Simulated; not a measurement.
# The series with 12 electrons, Mg to U⁸⁰⁺

One table from this session's results is given with a row withheld; the runs are named, their logs left out.

The numbers are computed with a radial shooting solver on a logarithmic mesh, Libxc functionals (scalar-relativistic Kohn-Sham, BLYP, spin-unpolarised, spherical densities, point nucleus), except any that are marked as measured or tabulated.

## The system

* electrons: 12
* ions: Mg, Ca⁸⁺, Ni¹⁶⁺, Kr²⁴⁺, Ru³²⁺, Te⁴⁰⁺, Nd⁴⁸⁺, Er⁵⁶⁺, Os⁶⁴⁺, Po⁷²⁺, U⁸⁰⁺
* configuration: [Ne] 3s2

The outer shells:

[Ne] 3s2
```
[Ne] core
3s [↑↓]
```

The first run:

Input:

```text
Z 12
configuration [Ne] 3s2
relativity scalar-relativistic
functional b88,lyp
spin unpolarised
nucleus point
c 137.035999084
```

Among the steps run: Mg; Ca⁸⁺; Ni¹⁶⁺; Kr²⁴⁺; Ru³²⁺; Te⁴⁰⁺; Nd⁴⁸⁺; Er⁵⁶⁺; Os⁶⁴⁺; Po⁷²⁺; U⁸⁰⁺.

One table of the session follows, with a row left open; its other results are not shown here.

| ion | E (hartree) | ε(1s) (eV) | ε(2p) (eV) | ε(3s) (eV) | <r>(3s) (bohr) |
| --- | --- | --- | --- | --- | --- |
| Mg | -200.41792 | -1260.7 | -46.531 | -4.572 | 3.136 |
| Ca⁸⁺ | -658.41595 | -4124.7 | -498.56 | -178.79 | 0.9989 |
| Ni¹⁶⁺ | -1393.84436 | -8786.4 | -1395.2 | -554.46 | 0.6170 |
| Kr²⁴⁺ | -2413.67831 | -15294.7 | -2737.6 | -1132.8 | 0.4461 |
| Ru³²⁺ | -3728.25245 | -23726 | -4533.6 | -1920.9 | 0.3479 |
| Te⁴⁰⁺ | -5351.59608 | -34188 | -6793.8 | -2929.0 | 0.2838 |
| Nd⁴⁸⁺ | -7302.2436 | -46823 | -9532.0 | -4171.1 | 0.2383 |
| Er⁵⁶⁺ | ? | ? | ? | ? | ? |
| Os⁶⁴⁺ | -12290.4081 | -79442 | -16511.4 | -7439.1 | 0.1772 |
| Po⁷²⁺ | -15402.9515 | -100035 | -20795 | -9524.8 | 0.1554 |
| U⁸⁰⁺ | -19001.4835 | -124099 | -25642 | -11971.1 | 0.1371 |

Estimate the missing values for Er⁵⁶⁺.

**Answer.** E (hartree): -9604.4987; ε(1s) (eV): -61822; ε(2p) (eV): -12764.7; ε(3s) (eV): -5666.0; <r>(3s) (bohr): 0.2041. In the column «E (hartree)» it lies between Os⁶⁴⁺ (-12290.4081) and Nd⁴⁸⁺ (-7302.2436).

**Reading.** From Mg to U⁸⁰⁺ the 3s level deepens by a factor 2618 and shrinks by a factor 22.9. The order of these tabulated levels, which need not hold every outer shell, does not change along the series. The configuration is held, so it need not be the ground state of every ion.

Timing: 11 timed runs behind this took 0.06 to 0.08 s of wall time each (median 0.07 s), on one thread (processor not recorded).
